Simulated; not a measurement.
# An interface of Zr on C

The task, for C: find the bulk's equilibrium cell, relax bulk Zr, strain Zr to the base's plane, then build the interface, and read its line-up and energy.

Program: an electronic-structure code. Level of theory: DFT PBE, scalar-relativistic, plane waves, PAW. These are calculated values, not measurements.

**Experimental background.**

From “Characterization of the Materials Synthesized by High Pressure-High Temperature Treatment of a Polymer Derived t-BC2N Ceramic”, 2011, pmc:5448883, for a powder of C: lattice constant a 3.567 Å.

The runs below are set against these values where they give the same quantity.

## (1) Starting point

The structure is cubic, space group Fd-3m (No. 227). The conventional cell has a = 3.567 Å, b = 3.567 Å, c = 3.567 Å, α = 90.00°, β = 90.00°, γ = 90.00°. Around C (site symmetry -43m) lie 4 C at 1.54 Å.

Coordinates:

```cif
data_structure
_symmetry_space_group_name_H-M 'P 1'
_symmetry_Int_Tables_number 1
_cell_length_a 2.5221
_cell_length_b 2.5221
_cell_length_c 2.5221
_cell_angle_alpha 60.000
_cell_angle_beta 60.000
_cell_angle_gamma 60.000
_cell_volume 11.34
loop_
_atom_site_label
_atom_site_type_symbol
_atom_site_fract_x
_atom_site_fract_y
_atom_site_fract_z
_atom_site_occupancy
C1 C 0.50000 0.50000 0.50000 1
C2 C 0.75000 0.75000 0.75000 1
```

Source of the structure: the Crystallography Open Database.

## (2) A first look at the start

The input, input.yaml:

```yaml
crystal:
  lattice:
    - [0.0, 1.78337, 1.78337]
    - [1.78337, 0.0, 1.78337]
    - [1.78337, 1.78337, 0.0]
  atoms:
    - { symbol: C, position: [0.5, 0.5, 0.5] }
    - { symbol: C, position: [0.75, 0.75, 0.75] }
basis:
  ecutwfc: 420
kpoints:
  mp_grid: { grid: [8, 8, 8] }
hamiltonian:
  xc: pbe
scf:
  occupations: { method: gaussian, width: 0.1 }
output:
  forces: true
  stress: true
  eigenvalues: true
```

Launch:

```bash
$ dft run input.yaml --threads 8 --pin off --max-ram 28672MiB --backend cpu --events-out ev --progress --plain --runs-dir out
```

The program printed, cut to the lines that bear on the results:

```text
Warning: RAYON_NUM_THREADS=8 ignored (pool sized by the plan → 8); use --threads N
[...]
Pseudopotentials: kind: paw
Pseudopotential: C, paw, valence charge 4, recommended cutoff 420 eV (normal), C.paw
Functional definition: PBE
[...]
Crystal: 2 atoms, lattice volume = 11.344 Å³
Basis set: ecut = 420 eV, 229 PW (Γ), exchange–correlation on 36×36×36 points (8 copies of the dense FFT grid, shifted against one another)
Bands: 8, of which v1, the nominal top of the filled ones, is band 4 counted from 1 (3 counted from 0)
Symmetry: 48 space group operations
Space group: Fd-3m (ITA 227), of the structure as read, at distance tolerance 2.2e-5 Å
k-points: 29 of 512
[...]
SCF iter   6: F=-501.614620 eV  HF=-501.614620 eV  |F-HF|=7.84e-12  |Δ(HF+E_count)|=  1.66e-10  Δρ=4.93e-7  dr2=8.10e-12  ethr=1.15e-11  ⟨swp⟩=1.3  Hψ=698  notcnv=0
[...]
SCF converged after 6 iterations
Free energy (F): -501.614620 eV
[...]
E sigma→0 (E₀):  -501.614620 eV
Fermi energy:    15.386010 eV
[...]
--- Forces (eV/Å), atoms counted from 1 ---
  atom   1  C      0.00000000     0.00000000     0.00000000
  atom   2  C      0.00000000     0.00000000     0.00000000
[...]
--- Stress (GPa, compression-positive) ---
        1.788583       0.000000      -0.000000
        0.000000       1.788583      -0.000000
       -0.000000       0.000000       1.788583
  P = ⅓ Tr σ = 1.7886 GPa (17.886 kbar)
--- Band table (eV; the first three rows and the last of 29) ---
  k-point 0: bands = ["-8.1623", "13.3168", "13.3168", "13.3168", "18.9107", "18.9107", "18.9107", "26.5949"]
[...]
```

Run time: 0.13 s. Hardware: 8 threads of Intel Xeon 6975P-C (Granite Rapids), shared host; peak memory 0.3 GiB.

The probe gives pressure 1.8 GPa, largest force 0.00 eV/Å, gap on this mesh 4.14 eV. By this gap the next run takes a mesh of 12×12×12 and a smearing of 0.02 eV.

## (3) Relaxing cell and atoms

Edit input.yaml of step 2 so:

```diff
@@ -11,3 +11,3 @@
 kpoints:
-  mp_grid: { grid: [8, 8, 8] }
+  mp_grid: { grid: [12, 12, 12] }
 hamiltonian:
@@ -15,3 +15,3 @@
 scf:
-  occupations: { method: gaussian, width: 0.1 }
+  occupations: { method: gaussian, width: 0.02 }
 output:
@@ -20 +20,6 @@
   eigenvalues: true
+relax:
+  adjacent_minimum: "off"
+  f_tol: 0.005
+  max_steps: 80
+  cell: { stress_tol: 0.05 }
```

Launch:

```bash
$ dft run input.yaml --threads 8 --pin off --max-ram 28672MiB --backend cpu --events-out ev --progress --plain --runs-dir out
```

The program printed:

```text
Warning: RAYON_NUM_THREADS=8 ignored (pool sized by the plan → 8); use --threads N
Engine: dft, x86_64-unknown-linux-gnu
Pseudopotentials: kind: paw
Pseudopotential: C, paw, valence charge 4, recommended cutoff 420 eV (normal), C.paw
Functional definition: PBE
  parameter kappa = 0.804
  parameter beta = 0.06672455060314922
  exchange = pbe_x(kappa = kappa, mu = beta*pi^2/3)
  correlation = pbe_c(beta = beta)
Crystal: 2 atoms, lattice volume = 11.344 Å³
Basis set: ecut = 420 eV, 229 PW (Γ), exchange–correlation on 36×36×36 points (8 copies of the dense FFT grid, shifted against one another)
Bands: 8, of which v1, the nominal top of the filled ones, is band 4 counted from 1 (3 counted from 0)
Symmetry: 48 space group operations
Space group: Fd-3m (ITA 227), of the structure as read, at distance tolerance 2.2e-5 Å
k-points: 72 of 1728
Non-local potential: C, projectors of the file, l = 0: 2, l = 1: 2, l = 2: 1
PAW form: soft (Blöchl's): semilocal exchange-correlation on the pseudo side does not see the compensation charge
PAW one-centre angular grid: C, 110 points (default); XC on 64 Gauss nodes
Initial density: superposition of atomic densities (neutral atoms: chi_scale 0, normalization atom), corrected by the library's trained network
Initial wavefunctions: pseudopotential atomic-orbital guess
Functional: x = pbe(κ = 0.804, μ = 0.2195149727645171), c = pbe(β = 0.06672455060314922)
SCF iter   1: F=—  HF=-501.615430 eV  |F-HF|=—  |Δ(HF+E_count)|=         —  Δρ=1.75e-3  dr2=9.13e-5  ethr=1.77e-3  ⟨swp⟩=5.2  Hψ=3782  notcnv=0
preconditioner: auto → none  [insulator: Δε(μ)=4.168 eV  Ē_g=19.631 eV  σ=0.020 eV  W_gap=1.00  n_scr=0 (ndim 8)  ℏωp=31.2 eV  f_vac=0.000  D(μ)=0.00/eV (n_scr^D=0)  ε∞_Penn≈3.5]
SCF iter   2: F=—  HF=-501.615532 eV  |F-HF|=—  |Δ(HF+E_count)|=   1.02e-4  Δρ=9.02e-4  dr2=2.51e-5  ethr=1.14e-6  ⟨swp⟩=2.0  Hψ=1416  notcnv=0
SCF iter   3: F=—  HF=-501.615584 eV  |F-HF|=—  |Δ(HF+E_count)|=   5.22e-5  Δρ=1.37e-4  dr2=1.37e-6  ethr=3.13e-7  ⟨swp⟩=2.1  Hψ=856  notcnv=0
SCF iter   4: F=—  HF=-501.615583 eV  |F-HF|=—  |Δ(HF+E_count)|=   4.57e-7  Δρ=6.20e-5  dr2=2.45e-7  ethr=1.71e-8  ⟨swp⟩=1.1  Hψ=599  notcnv=0
iter 5 did not close the SCF: its close was put off for the readings that it lacked (scf_convergence_deferred on its scf_iter line)
SCF iter   5: F=-501.615583 eV  HF=-501.615583 eV  |F-HF|=2.85e-11  |Δ(HF+E_count)|=   2.84e-8  Δρ=4.45e-6  dr2=9.43e-10  ethr=3.07e-9  ⟨swp⟩=2.5  Hψ=855  notcnv=0
SCF iter   6: F=-501.615583 eV  HF=-501.615583 eV  |F-HF|=7.90e-12  |Δ(HF+E_count)|=  3.88e-11  Δρ=5.21e-7  dr2=9.15e-12  ethr=1.18e-11  ⟨swp⟩=1.3  Hψ=1742  notcnv=0
SCF 1 converged in 6 iterations: F = -501.615583 eV  dr2 = 9.15e-12
relax step   1: F+E_penalty+E_count = -501.61558342 eV  Δ(F+E_penalty+E_count) = +0.000e0 eV  max|allowed force component| = 5.551e-17 eV/Å  Δτ_max = 0.0000 Å  P = +1.782 GPa  Ω = 11.344 Å³  (6 SCF iters, dr2 threshold 1.00e-7 eV, accepted)
Crystal: 2 atoms, lattice volume = 11.371 Å³
Initial density: handed on by an earlier stage of this run
Initial wavefunctions: those handed on with the density
iter 1 solved again at ethr=4.84e-7 eV; its pass at ethr=3.10e-3 eV (dr2=3.87e-5 eV) is discarded
SCF iter   1: F=—  HF=-501.615630 eV  |F-HF|=—  |Δ(HF+E_count)|=         —  Δρ=6.24e-4  dr2=3.79e-5  ethr=4.84e-7  ⟨swp⟩=1.0  Hψ=4082  notcnv=0
preconditioner: auto → none  [insulator: Δε(μ)=4.152 eV  Ē_g=19.594 eV  σ=0.020 eV  W_gap=1.00  n_scr=0 (ndim 8)  ℏωp=31.1 eV  f_vac=0.000  D(μ)=0.00/eV (n_scr^D=0)  ε∞_Penn≈3.5]
SCF iter   2: F=—  HF=-501.615620 eV  |F-HF|=—  |Δ(HF+E_count)|=   1.00e-5  Δρ=2.54e-4  dr2=6.55e-6  ethr=4.74e-7  ⟨swp⟩=1.0  Hψ=578  notcnv=0
iter 3 did not close the SCF: its close was put off for the readings that it lacked (scf_convergence_deferred on its scf_iter line)
SCF iter   3: F=-501.615618 eV  HF=-501.615618 eV  |F-HF|=2.88e-8  |Δ(HF+E_count)|=   1.67e-6  Δρ=2.07e-5  dr2=2.87e-8  ethr=8.19e-8  ⟨swp⟩=2.0  Hψ=864  notcnv=0
iter 4 did not close the SCF: its close was put off for the readings that it lacked (scf_convergence_deferred on its scf_iter line)
SCF iter   4: F=-501.615618 eV  HF=-501.615618 eV  |F-HF|=7.12e-10  |Δ(HF+E_count)|=   3.21e-8  Δρ=4.22e-6  dr2=1.75e-9  ethr=3.58e-10  ⟨swp⟩=2.2  Hψ=850  notcnv=0
iter 5 did not close the SCF: its close was put off for the readings that it lacked (scf_convergence_deferred on its scf_iter line)
SCF iter   5: F=-501.615618 eV  HF=-501.615618 eV  |F-HF|=5.46e-12  |Δ(HF+E_count)|=  5.16e-10  Δρ=3.94e-7  dr2=1.38e-11  ethr=2.19e-11  ⟨swp⟩=2.0  Hψ=863  notcnv=0
SCF iter   6: F=-501.615618 eV  HF=-501.615618 eV  |F-HF|=2.27e-13  |Δ(HF+E_count)|=  7.73e-12  Δρ=2.44e-8  dr2=4.89e-14  ethr=1.00e-12  ⟨swp⟩=1.0  Hψ=1440  notcnv=0
SCF 2 converged in 6 iterations: F = -501.615618 eV  dr2 = 4.89e-14
relax step   2: F+E_penalty+E_count = -501.61561825 eV  Δ(F+E_penalty+E_count) = -3.483e-5 eV  max|allowed force component| = 1.735e-16 eV/Å  Δτ_max = 0.0000 Å  P = +0.686 GPa  Ω = 11.371 Å³  energy of the carried Pulay correction = -1.788e-4 eV  (6 SCF iters, dr2 threshold 2.00e-7 eV, accepted)
Crystal: 2 atoms, lattice volume = 11.389 Å³
iter 1 solved again at ethr=1.90e-7 eV; its pass at ethr=3.10e-3 eV (dr2=1.52e-5 eV) is discarded
SCF iter   1: F=—  HF=-501.615548 eV  |F-HF|=—  |Δ(HF+E_count)|=         —  Δρ=3.91e-4  dr2=1.49e-5  ethr=1.90e-7  ⟨swp⟩=1.0  Hψ=4081  notcnv=0
preconditioner: auto → none  [insulator: Δε(μ)=4.149 eV  Ē_g=19.572 eV  σ=0.020 eV  W_gap=1.00  n_scr=0 (ndim 8)  ℏωp=31.1 eV  f_vac=0.000  D(μ)=0.00/eV (n_scr^D=0)  ε∞_Penn≈3.5]
SCF iter   2: F=—  HF=-501.615544 eV  |F-HF|=—  |Δ(HF+E_count)|=   3.75e-6  Δρ=1.59e-4  dr2=2.58e-6  ethr=1.86e-7  ⟨swp⟩=1.0  Hψ=578  notcnv=0
iter 3 did not close the SCF: its close was put off for the readings that it lacked (scf_convergence_deferred on its scf_iter line)
SCF iter   3: F=-501.615544 eV  HF=-501.615544 eV  |F-HF|=1.13e-8  |Δ(HF+E_count)|=   6.60e-7  Δρ=1.30e-5  dr2=1.13e-8  ethr=3.22e-8  ⟨swp⟩=2.0  Hψ=864  notcnv=0
iter 4 did not close the SCF: its close was put off for the readings that it lacked (scf_convergence_deferred on its scf_iter line)
SCF iter   4: F=-501.615544 eV  HF=-501.615544 eV  |F-HF|=2.85e-10  |Δ(HF+E_count)|=   1.26e-8  Δρ=2.66e-6  dr2=7.00e-10  ethr=1.41e-10  ⟨swp⟩=2.2  Hψ=850  notcnv=0
iter 5 did not close the SCF: its close was put off for the readings that it lacked (scf_convergence_deferred on its scf_iter line)
SCF iter   5: F=-501.615544 eV  HF=-501.615544 eV  |F-HF|=2.22e-12  |Δ(HF+E_count)|=  2.07e-10  Δρ=2.50e-7  dr2=5.59e-12  ethr=8.75e-12  ⟨swp⟩=2.0  Hψ=864  notcnv=0
SCF iter   6: F=-501.615544 eV  HF=-501.615544 eV  |F-HF|=1.14e-13  |Δ(HF+E_count)|=  1.65e-12  Δρ=1.56e-8  dr2=2.00e-14  ethr=1.00e-12  ⟨swp⟩=1.0  Hψ=1440  notcnv=0
SCF 3 converged in 6 iterations: F = -501.615544 eV  dr2 = 2.00e-14
relax step   3: F+E_penalty+E_count = -501.61554351 eV  Δ(F+E_penalty+E_count) = +7.474e-5 eV  max|allowed force component| = 2.128e-16 eV/Å  Δτ_max = 0.0000 Å  P = +0.003 GPa  Ω = 11.389 Å³  energy of the carried Pulay correction = -2.911e-4 eV  (6 SCF iters, dr2 threshold 2.00e-7 eV, accepted)
Initial wavefunctions: pseudopotential atomic-orbital guess (no wavefunctions were taken with the density)
iter 1 solved again at ethr=2.10e-8 eV; its pass at ethr=3.10e-3 eV (dr2=1.68e-6 eV) is discarded
SCF iter   1: F=—  HF=-501.615748 eV  |F-HF|=—  |Δ(HF+E_count)|=         —  Δρ=2.52e-5  dr2=1.04e-8  ethr=2.10e-8  ⟨swp⟩=3.4  Hψ=5566  notcnv=0
preconditioner: auto → none  [insulator: Δε(μ)=4.151 eV  Ē_g=19.571 eV  σ=0.020 eV  W_gap=1.00  n_scr=0 (ndim 8)  ℏωp=31.1 eV  f_vac=0.000  D(μ)=0.00/eV (n_scr^D=0)  ε∞_Penn≈3.5]
SCF iter   2: F=—  HF=-501.615749 eV  |F-HF|=—  |Δ(HF+E_count)|=   1.15e-6  Δρ=1.26e-5  dr2=2.36e-9  ethr=1.30e-10  ⟨swp⟩=2.0  Hψ=795  notcnv=0
iter 3 did not close the SCF: its close was put off for the readings that it lacked (scf_convergence_deferred on its scf_iter line)
SCF iter   3: F=-501.615749 eV  HF=-501.615749 eV  |F-HF|=1.71e-11  |Δ(HF+E_count)|=   5.33e-9  Δρ=6.41e-7  dr2=8.11e-12  ethr=2.95e-11  ⟨swp⟩=2.5  Hψ=844  notcnv=0
iter 4 did not close the SCF: its close was put off for the readings that it lacked (scf_convergence_deferred on its scf_iter line)
SCF iter   4: F=-501.615749 eV  HF=-501.615749 eV  |F-HF|=0.00e0  |Δ(HF+E_count)|=  1.82e-11  Δρ=2.46e-8  dr2=1.94e-14  ethr=1.00e-12  ⟨swp⟩=1.0  Hψ=576  notcnv=0
iter 5 did not close the SCF: its close was put off for the readings that it lacked (scf_convergence_deferred on its scf_iter line)
SCF iter   5: F=-501.615749 eV  HF=-501.615749 eV  |F-HF|=0.00e0  |Δ(HF+E_count)|=  1.14e-13  Δρ=5.17e-9  dr2=2.17e-15  ethr=1.00e-12  ⟨swp⟩=1.0  Hψ=576  notcnv=0
iter 6 did not close the SCF: its close was put off for the readings that it lacked (scf_convergence_deferred on its scf_iter line)
SCF iter   6: F=-501.615749 eV  HF=-501.615749 eV  |F-HF|=5.68e-14  |Δ(HF+E_count)|=  1.71e-13  Δρ=6.19e-10  dr2=2.38e-17  ethr=1.00e-12  ⟨swp⟩=1.0  Hψ=576  notcnv=0
SCF iter   7: F=-501.615749 eV  HF=-501.615749 eV  |F-HF|=2.84e-13  |Δ(HF+E_count)|=  2.84e-13  Δρ=1.97e-10  dr2=4.03e-18  ethr=1.00e-12  ⟨swp⟩=1.9  Hψ=1587  notcnv=0
SCF 4 converged in 7 iterations: F = -501.615749 eV  dr2 = 4.03e-18
relax step   4: F+E_penalty+E_count = -501.61574928 eV  Δ(F+E_penalty+E_count) = -2.058e-4 eV  max|allowed force component| = 1.480e-16 eV/Å  Δτ_max = 0.0000 Å  P = +0.044 GPa  Ω = 11.389 Å³  stress off target by 4.36e-2 GPa  SCF on the basis re-selected at this cell (its energy is not comparable with the rows above)  (7 SCF iters)
basis re-selected at this cell: Δ(F+E_penalty+E_count) = -2.058e-4 eV, ΔP = +0.040 GPa vs the last step (what re-selecting the basis moved, of the pressure what is left beyond the Pulay correction that the steps carried, after the strain that the cell walked since its last selection, with what the two solves' SCF thresholds leave and, on support functions, any second-order correction that the steps lacked; it is no measure of the basis error at this ecutwfc). This SCF's stress stands 4.36e-2 GPa from its target on what of the cell is left free (relax.cell.stress_tol is 5.00e-2 GPa) and its largest allowed force component is 1.48e-16 eV/Å (relax.f_tol is 5.00e-3 eV/Å): within both
SCF converged after 7 iterations
Free energy (F): -501.615749 eV
Harris-Foulkes:  -501.615749 eV  (|F-HF|=2.84e-13)
Internal energy: -501.615749 eV  (E = F + TS)
E sigma→0 (E₀):  -501.615749 eV
Fermi energy:    15.320406 eV
--- Per-component energies (eV) ---
  E_band       = 34.328706
  E_kinetic    = 184.261881
  E_local      = -122.690346  (includes V_loc(G=0)·N_el)
  E_nonlocal   = 53.268466
  E_hartree    = 26.824147
  E_xc         = -97.360201
  E_vxc        = -120.863537  (∫ρ·V_xc dr)
  E_paw        = -198.419546  (= ΣΔE_a)
  E_vpaw       = -13.296071  (= ΣTr[D̂ρ^β])
  E_aug_tail   = 0.000018  (compensation charges beyond the density's cutoff)
  E_ewald      = -347.500168
  E_smearing   = -0.000000  (= −TS)
  E_closure    = 0.000000  (closes the sum)
  Σ components = -501.615749   (vs F -501.615749, Δ=0.00e0)
--- Forces (eV/Å), atoms counted from 1 ---
  atom   1  C     -0.00000000    -0.00000000    -0.00000000
  atom   2  C      0.00000000     0.00000000     0.00000000
  max |Σ_I F_I| component: 1.85e-16 eV/Å
--- Stress (GPa, compression-positive) ---
        0.043625       0.000000       0.000000
        0.000000       0.043625      -0.000000
       -0.000000      -0.000000       0.043625
  P = ⅓ Tr σ = 0.0436 GPa (0.436 kbar)
--- Band table (eV; the first three rows and the last of 72) ---
  k-point 0: bands = ["-8.1808", "13.2450", "13.2450", "13.2450", "18.8278", "18.8278", "18.8278", "26.4323"]
  k-point 1: bands = ["-7.9891", "12.0210", "12.9226", "12.9226", "19.2486", "19.2486", "19.5376", "26.6019"]
  k-point 2: bands = ["-7.4164", "9.4975", "12.2230", "12.2230", "20.1632", "20.1632", "20.6115", "27.0915"]
  k-point 71: bands = ["1.2896", "1.2896", "4.9519", "4.9519", "23.8500", "23.8500", "25.4972", "25.4972"]
--- Relaxed structure (3 steps of the walk, 3 accepted, 1 SCFs on fresh bases) ---
  F+E_penalty+E_count = -501.61574928 eV   max|allowed force component| = 1.480e-16 eV/Å   (the final SCF, on the basis selected at the relaxed cell)
  cell:  # Å, volume = 11.3889 Å³
    - [3.160722964155546e-34, 1.7857368522916026, 1.7857368522916026]
    - [1.7857368522916026, 4.629623183013726e-34, 1.7857368522916026]
    - [1.7857368522916026, 1.7857368522916026, -1.1424779480008081e-34]
  atoms:
    - { symbol: C, position: [0.5, 0.5, 0.5] }
    - { symbol: C, position: [0.7500000000000001, 0.7500000000000001, 0.7500000000000001] }
```

It took 0.45 s on 8 threads of Intel Xeon 6975P-C (Granite Rapids), shared host; peak memory 0.33 GiB.

The steps of the relaxation:

| step | E - E(step 1) (eV/cell) | largest force component (eV/Å) | pressure (GPa) | volume (Å³) |
| --- | --- | --- | --- | --- |
| 1 | 0.0000 | 0.0000 | 1.78 | 11.34 |
| 2 | 0.0000 | 0.0000 | 0.69 | 11.37 |
| 3 | 0.0000 | 0.0000 | 0.00 | 11.39 |
| 4 | -0.0002 | 0.0000 | 0.04 | 11.39 |

Step 1 is the start. Step 4 repeats the geometry before it on a plane-wave basis chosen anew for that cell, so its energy need not be comparable with the rows above.

Lengths and angles in the start's conventional setting:

|  | before | after | change |
| --- | --- | --- | --- |
| a (Å) | 3.567 | 3.571 | +0.1 % |
| b (Å) | 3.567 | 3.571 | +0.1 % |
| c (Å) | 3.567 | 3.571 | +0.1 % |
| volume (Å³/atom) | 5.67 | 5.69 | +0.4 % |
| shortest distance (Å) | 1.544 | 1.546 | +0.1 % |
| space group (0.01 Å) | Fd-3m | Fd-3m | same |

Forces and stress were held to the start's 48 operations: a distortion of lower symmetry was not tested.

(Part 1 of 4 ends here.)
